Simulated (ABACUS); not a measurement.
# FeB2 (P6/mmm) in ABACUS: reference runs

Aim: a first look at FeB2 with PBEsol, on the cell as given and on a disturbed one.

Program: ABACUS 3.10.1. These are calculated values, not measurements. Logs are shortened: lines on timing, memory, paths and dates and some standing lists are left out, and cuts for length are marked.

### 1 Starting point

Symmetry: P6/mmm, No. 191, hexagonal system. Conventional cell: a = 3.045 Å, b = 3.045 Å, c = 3.035 Å, α = 90.00°, β = 90.00°, γ = 120.00°. Fe (site symmetry 6/mmm) has 12 B at 2.32 Å as nearest neighbours. B (site symmetry -6m2) has 3 B at 1.76 Å as nearest neighbours.

### 2 Single point, PBEsol, collinear spin, ferromagnetic start

Input file INPUT:

```
INPUT_PARAMETERS
suffix              FeB2
calculation         scf
basis_type          pw
pseudo_dir          ./
symmetry            1
dft_functional      pbesol
ecutwfc             90
pseudo_rcut         7
nspin               2
nbands              17
ks_solver           dav
smearing_method     fd
smearing_sigma      0.00367493
scf_thr             1e-08
scf_nmax            100
mixing_type         broyden
mixing_beta         0.4
cal_force           1
cal_stress          1
out_chg             1
out_pot             2
out_elf             1
```

Input file STRU:

```
ATOMIC_SPECIES
Fe 55.8450 Fe.upf
B 10.8100 B.upf

LATTICE_CONSTANT
1.8897261246

LATTICE_VECTORS
3.0450000000 0.0000000000 0.0000000000
-1.5225000000 2.6370473545 0.0000000000
0.0000000000 0.0000000000 3.0350000000

ATOMIC_POSITIONS
Direct

Fe
0.0
1
0.0000000000 0.0000000000 0.0000000000 1 1 1 mag 3

B
0.0
2
0.6666666667 0.3333333333 0.5000000000 1 1 1 mag 0
0.3333333333 0.6666666667 0.5000000000 1 1 1 mag 0
```

Input file KPT:

```
K_POINTS
0
Gamma
10 10 9 0 0 0
```

Potentials or basis: PseudoDojo NC SR 0.4.1 PBEsol standard, plane waves.

Started as:

```bash
> OMP_NUM_THREADS=1 mpirun -np 4 abacus > log
```

running log:

```text
ABACUS v3.10.1

               Atomic-orbital Based Ab-initio Computation at UStc

 ------------------------------------------------------------------------------------

 READING GENERAL INFORMATION
                           global_out_dir = OUT.FeB2/
                           global_in_card = INPUT
                               pseudo_dir = ./
                              orbital_dir =
                                    DSIZE = 4
                                    GSIZE = 1

 READING UNITCELL INFORMATION
                                    ntype = 2
                  lattice constant (Bohr) = 1.88973
              lattice constant (Angstrom) = 1

 READING ATOM TYPE 1
                               atom label = Fe
                      L=0, number of zeta = 1
                      L=1, number of zeta = 1
                      L=2, number of zeta = 1
             number of atom for this type = 1
               magnetization of element 1 = 3

 READING ATOM TYPE 2
                               atom label = B
                      L=0, number of zeta = 1
                      L=1, number of zeta = 1
                      L=2, number of zeta = 1
             number of atom for this type = 2
               magnetization of element 2 = 0

                        TOTAL ATOM NUMBER = 3
DIRECT COORDINATES
    atom                   x                   y                   z     mag                  vx                  vy                  vz
taud_Fe1            0.0000000000        0.0000000000        0.0000000000  3.0000        0.0000000000        0.0000000000        0.0000000000
taud_B1            0.6666666667        0.3333333333        0.5000000000  0.0000        0.0000000000        0.0000000000        0.0000000000
taud_B2            0.3333333333        0.6666666667        0.5000000000  0.0000        0.0000000000        0.0000000000        0.0000000000

                          Volume (Bohr^3) = 164.46
                             Volume (A^3) = 24.3704

 Lattice vectors: (Cartesian coordinate: in unit of a_0)
               +3.045                  +0                  +0
              -1.5225            +2.63705                  +0
                   +0                  +0              +3.035
 Reciprocal vectors: (Cartesian coordinate: in unit of 2 pi/a_0)
            +0.328407           +0.189606                  -0
                   -0           +0.379212                  -0
                   +0                  -0           +0.329489
 The esolver type has been set to : ksdft_pw

                PAO radial cut off (Bohr) = 7

 Read in pseudopotential file is Fe.upf
                     pseudopotential type = NC
          exchange-correlation functional = PBESOL
                 nonlocal core correction = 1
                        valence electrons = 16
                                     lmax = 2
                           number of zeta = 4
                     number of projectors = 6
                           L of projector = 0
                           L of projector = 0
                           L of projector = 1
                           L of projector = 1
                           L of projector = 2
                           L of projector = 2
                PAO radial cut off (Bohr) = 7

 Read in pseudopotential file is B.upf
                     pseudopotential type = NC
          exchange-correlation functional = PBESOL
                 nonlocal core correction = 1
                        valence electrons = 3
                                     lmax = 1
                           number of zeta = 2
                     number of projectors = 4
                           L of projector = 0
                           L of projector = 0
                           L of projector = 1
                           L of projector = 1
     initial pseudo atomic orbital number = 18
 The readin total magnetization is 3

 SETUP THE ELECTRONS NUMBER
            electron number of element Fe = 16
      total electron number of element Fe = 16
             electron number of element B = 3
       total electron number of element B = 6
            AUTOSET number of electrons:  = 22
                           occupied bands = 11
                                   NBANDS = 17
                                   NLOCAL = 27

%%%%%%%%%%%%%%%%%%%%%%%%%%%%%%%%%%%%%%%%%%%%%%%%%%%%%%%%%%%%%%%%%%%%%%%%%%%%%%%%%%%%%%%%%%%%%%%%%%%%%%%%%%
 Warning: the number of valence electrons in pseudopotential > 8 for Fe: [Ar] 3d6 4s2
 Pseudopotentials with additional electrons can yield (more) accurate outcomes, but may be less efficient.
 If you're confident that your chosen pseudopotential is appropriate, you can safely ignore this warning.
%%%%%%%%%%%%%%%%%%%%%%%%%%%%%%%%%%%%%%%%%%%%%%%%%%%%%%%%%%%%%%%%%%%%%%%%%%%%%%%%%%%%%%%%%%%%%%%%%%%%%%%%%%

 SETUP THE PLANE WAVE BASIS
 energy cutoff for charge/potential (unit:Ry) = 360
            fft grid for charge/potential = [ 36, 36, 36 ]
                        fft grid division = [ 1, 1, 1 ]
        big fft grid for charge/potential = [ 36, 36, 36 ]
                                     nbxx = 11664
                                     nrxx = 11664

 SETUP PLANE WAVES FOR CHARGE/POTENTIAL
                    number of plane waves = 19013
                         number of sticks = 823

 PARALLEL PW FOR CHARGE/POTENTIAL
     PROC   COLUMNS(POT)             PW
        1            206           4754
        2            206           4754
        3            206           4754
        4            205           4751
 --------------- sum -------------------
        4            823          19013
                            number of |g| = 864
                                  max |g| = 32.5248
                                  min |g| = 0.143802

[... 23 lines left out ...]

(for optimal symmetric configuration:)
                             BRAVAIS TYPE = 4
                     BRAVAIS LATTICE NAME = 04. Hexagonal cell
                                    ibrav = 4
                                    IBRAV = 4
                                  BRAVAIS = HEXAGONAL CELL
                       LATTICE CONSTANT A = 3.045
                                C/A RATIO = 0.996716
Original cell was already a primitive cell.
                        ROTATION MATRICES = 24
              PURE POINT GROUP OPERATIONS = 24
                   SPACE GROUP OPERATIONS = 24
                                       C2 = 7
                                       C3 = 2
                                       C4 = 0
                                       C6 = 2
                                       S1 = 7
                                       S3 = 2
                                       S4 = 0
                                       S6 = 2
                              POINT GROUP = D_6h
                                       C2 = 7
                                       C3 = 2
                                       C4 = 0
                                       C6 = 2
                                       S1 = 7
                                       S3 = 2
                                       S4 = 0
                                       S6 = 2
               POINT GROUP IN SPACE GROUP = D_6h

 SETUP K-POINTS
                                    nspin = 2
                   Input type of k points = Monkhorst-Pack(Gamma)
                                   nkstot = 900
                       right hand lattice = 1
(for reciprocal lattice: )
                             BRAVAIS TYPE = 4
                     BRAVAIS LATTICE NAME = 04. Hexagonal cell
                                    ibrav = 4
                       right hand lattice = 1
(for k-lattice: )
                             BRAVAIS TYPE = 4
                     BRAVAIS LATTICE NAME = 04. Hexagonal cell
                                    ibrav = 4
                       right hand lattice = 1
                        ROTATION MATRICES = 24
                               nkstot_ibz = 70
K-POINTS REDUCTION ACCORDING TO SYMMETRY
     IBZ    DIRECT_X    DIRECT_Y    DIRECT_Z  WEIGHT  ibz2bz
       1  0.00000000  0.00000000  0.00000000  0.0011       0
       2 -0.10000000  0.10000000  0.00000000  0.0067       1
       3 -0.20000000  0.20000000  0.00000000  0.0067       2
       4 -0.30000000  0.30000000  0.00000000  0.0067       3
       5 -0.40000000  0.40000000  0.00000000  0.0067       4
       6  0.50000000  0.50000000  0.00000000  0.0033       5
[... 22 lines left out ...]
      29  0.00000000  0.00000000  0.22222222  0.0022     200
      30 -0.10000000  0.10000000  0.22222222  0.0133     201
[... 40 further k points ...]

                               nkstot now = 70
[... K-POINTS DIRECT COORDINATES: 70 rows ...]

           k-point number in this process = 70
       minimum distributed K point number = 70
[... stars of the k points ...]
                             nks(nspin=2) = 140
                          nkstot(nspin=2) = 140

[... K-POINTS CARTESIAN COORDINATES: 140 rows ...]

[... K-POINTS DIRECT COORDINATES: 140 rows ...]

 SETUP PLANE WAVES FOR WAVE FUNCTIONS
     energy cutoff for wavefunc (unit:Ry) = 90
              fft grid for wave functions = [ 36, 36, 36 ]
                    number of plane waves = 3379
                         number of sticks = 253

 PARALLEL PW FOR WAVE FUNCTIONS
     PROC   COLUMNS(POT)             PW
        1             64            848
        2             63            843
        3             63            843
        4             63            845
 --------------- sum -------------------
        4            253           3379

 SETUP NONLOCAL PSEUDOPOTENTIALS IN PLANE WAVE BASIS
 Fe non-local projectors:
 projector 1 L=0
 projector 2 L=0
 projector 3 L=1
 projector 4 L=1
 projector 5 L=2
 projector 6 L=2
 B non-local projectors:
 projector 1 L=0
 projector 2 L=0
 projector 3 L=1
 projector 4 L=1
      TOTAL NUMBER OF NONLOCAL PROJECTORS = 34

 Init Non-Local PseudoPotential table :
 Init Non-Local-Pseudopotential done.

                                     npwx = 633

 Make real space PAO into reciprocal space.
       max mesh points in Pseudopotential = 701
     dq(describe PAO in reciprocal space) = 0.01
                                    max q = 1143

 number of pseudo atomic orbitals for Fe is 4
WARNING: norm of atomic wavefunction # 3 of atomic type Fe is 0.999977, renormalized
WARNING: norm of atomic wavefunction # 4 of atomic type Fe is 0.996725, renormalized

 number of pseudo atomic orbitals for B is 2
WARNING: norm of atomic wavefunction # 1 of atomic type B is 0.999867, renormalized
WARNING: norm of atomic wavefunction # 2 of atomic type B is 0.997368, renormalized

 -------------------------------------------
 SELF-CONSISTENT
 -------------------------------------------
                                 init_chg = atomic

 PW ALGORITHM --------------- ION=   1  ELEC=   1--------------------------------
          total magnetism (Bohr mag/cell) = 2.9454
       absolute magnetism (Bohr mag/cell) = 3.01833
                        nelec for spin up = 12.4727
                      nelec for spin down = 9.5273
[... 161 lines left out ...]
 Density error is 4.35668838893e-09
                          Error Threshold = 1.09233639411e-10
----------------------------------------------------------
     Energy           Rydberg                 eV
----------------------------------------------------------
 E_KohnSham     -262.1875529812      -3567.2446652218
 E_KS(sigma->0) -262.1869832248      -3567.2369132879
 E_Harris       -262.1876486130      -3567.2459663583
 E_band         -16.8331177753       -229.0263168495
 E_one_elec     -130.5249601531      -1775.8831893056
 E_Hartree      77.5310265656        1054.8637330816
 E_xc           -40.1620114884       -546.4321993833
 E_Ewald        -169.0304683925      -2299.7775057467
 E_entropy(-TS) -0.0011395129        -0.0155038678
 E_descf        0.0000000000         0.0000000000
 E_exx          0.0000000000         0.0000000000
 E_Fermi        1.1234665300         15.2855463200
----------------------------------------------------------

 charge density convergence is achieved
 final etot is -3567.2446652 eV
 EFERMI = 15.28554632 eV
The vacuum level is 9.2776027403 eV

 STATE ENERGY(eV) AND OCCUPATIONS    NSPIN == 2
SPIN UP :
 1/70 kpoint (Cartesian) = 0.0000 0.0000 0.0000 (604 pws)
       1       -73.3006     0.00111111
       2       -39.6884     0.00111111
       3       -39.4798     0.00111111
       4       -39.4798     0.00111111
       5       0.753253     0.00111111
       6        10.7538     0.00111111
[... 9 lines left out ...]
      16        22.0197    3.57843e-62
[... 82 lines left out ...]
       4       -39.4909     0.00333333
       5        4.96110     0.00333333
       6        4.96316     0.00333333
[... 9 lines left out ...]
      16        22.7764    2.86892e-68
      17        25.7242        0.00000

[... levels at 134 further k points ...]

------------------------------------------------------------------------------------------
 TOTAL-FORCE (eV/Angstrom)
------------------------------------------------------------------------------------------
                       Fe1         0.0000000000         0.0000000000         0.0000000000
                        B1         0.0000000000         0.0000000000         0.0000000000
                        B2         0.0000000000         0.0000000000         0.0000000000
------------------------------------------------------------------------------------------

----------------------------------------------------------------
 TOTAL-STRESS (KBAR)
----------------------------------------------------------------
      -173.4749434284         0.0000000000        -0.0000000000
         0.0000000000      -173.4749434315        -0.0000000000
        -0.0000000000         0.0000000000      -132.1837479938
----------------------------------------------------------------
 TOTAL-PRESSURE: -159.711212 KBAR

 --------------------------------------------
 !FINAL_ETOT_IS -3567.2446652217968222 eV
 --------------------------------------------
```

It took 41 s on 4 MPI ranks of Intel Xeon Platinum 8259CL at 2.50GHz (Skylake/Cascade Lake), shared host; peak memory 0.32 GiB.

Results:

| Item | Value |
| --- | --- |
| Free energy | -3567.2447 eV |
| Pressure | -16.0 GPa |
| Band gap on the k mesh | none (metal or under the smearing width) |
| Net moment | 2.44 μB per cell |
| Absolute moment | 2.56 μB per cell |

Stress tensor (GPa, compression positive):
```
-17.35   0.00   0.00
  0.00 -17.35   0.00
  0.00   0.00 -13.22
```

Levels at points of the mesh, in eV from the Fermi level:
Spin up:
| k point | band 9 | band 10 | band 11 | band 12 | band 13 | band 14 |
| --- | --- | --- | --- | --- | --- | --- |
| (0.00, 0.00, 0.00) | -2.51 | -2.51 | -2.30 | 0.92 | 0.92 | 4.63 |
| (0.50, 0.50, 0.00) | -4.05 | -2.70 | -2.21 | -1.83 | 3.70 | 4.11 |
Spin down:
| k point | band 7 | band 8 | band 9 | band 10 | band 11 | band 12 | band 13 | band 14 |
| --- | --- | --- | --- | --- | --- | --- | --- | --- |
| (0.00, 0.00, 0.00) | -3.21 | -2.49 | -2.26 | -0.36 | -0.36 | 2.33 | 2.33 | 4.88 |
| (0.50, 0.50, 0.00) | -3.78 | -3.18 | -2.78 | -0.62 | 0.22 | 0.71 | 3.71 | 5.08 |

Caveat: so large a pressure means that the cell lies far from this level's equilibrium, or that cutoff or potentials fall short; a cell with one magnetic atom can't hold antiferromagnetic order, which such compounds often take.

### 3 Single point, PBEsol, collinear spin, ferromagnetic start (atoms moved at random, drawn with an rms of 0.05 Å)

Changes to INPUT since step 2:

```diff
@@ -20,4 +20,2 @@
 cal_stress          1
-out_chg             1
-out_pot             2
-out_elf             1
+kpar                4
```

Input file STRU:

```
ATOMIC_SPECIES
Fe 55.8450 Fe.upf
B 10.8100 B.upf

LATTICE_CONSTANT
1.8897261246

LATTICE_VECTORS
3.0450000000 0.0000000000 0.0000000000
-1.5225000000 2.6370473545 0.0000000000
0.0000000000 0.0000000000 3.0350000000

ATOMIC_POSITIONS
Direct

Fe
0.0
1
0.0108540000 0.0080300000 -0.0035460000 1 1 1 mag 3

B
0.0
2
0.6498910000 0.3239620000 0.5025760000 1 1 1 mag 0
0.3355090000 0.6803250000 0.5081370000 1 1 1 mag 0
```

KPT is that of step 2.

Potentials or basis: PseudoDojo NC SR 0.4.1 PBEsol standard, plane waves.

Started as:

```bash
> OMP_NUM_THREADS=1 mpirun -np 4 abacus > log
```

It took 3.5 min on 4 MPI ranks of Intel Xeon Platinum 8259CL at 2.50GHz (Skylake/Cascade Lake), shared host; peak memory 0.96 GiB.

The run converged. Its results:

- Free energy: -3567.2171 eV
- Pressure: -15.5 GPa
- Largest force: 0.685 eV/Å
- Band gap on the k mesh: none (metal or under the smearing width)
- Net moment: 2.40 μB per cell
- Absolute moment: 2.52 μB per cell

Forces on the atoms (eV/Å):
```
Fe  -0.178 -0.050  0.181
B    0.219  0.649 -0.009
B   -0.041 -0.599 -0.172
```

Stress tensor (GPa, compression positive):
```
-18.65  -0.21  -0.26
 -0.21 -14.75  -0.06
 -0.26  -0.06 -13.08
```

Levels at points of the mesh, in eV from the Fermi level:
Spin up:
```
           k point  band 8  band 9  band 10  band 11  band 12  band 13  band 14
(0.00, 0.00, 0.00)   -4.34   -2.59    -2.47    -2.25     0.59     1.25     4.11
(0.50, 0.00, 0.00)   -4.54   -4.19    -2.67    -2.21    -1.82     3.84     4.14
(0.00, 0.50, 0.00)   -4.35   -3.86    -2.72    -2.19    -1.81     3.28     4.26
(0.50, 0.50, 0.00)   -4.48   -4.02    -2.68    -2.20    -1.81     3.75     4.07
```
Spin down:
```
           k point  band 8  band 9  band 10  band 11  band 12  band 13
(0.00, 0.00, 0.00)   -2.59   -2.22    -0.40    -0.36     2.09     2.49
(0.50, 0.00, 0.00)   -3.31   -2.83    -0.62     0.24     0.68     3.99
(0.00, 0.50, 0.00)   -3.08   -2.71    -0.67     0.18     0.71     3.30
(0.50, 0.50, 0.00)   -3.23   -2.78    -0.64     0.21     0.69     3.77
```

Caveat: a cell with one magnetic atom can't hold antiferromagnetic order, which such compounds often take.
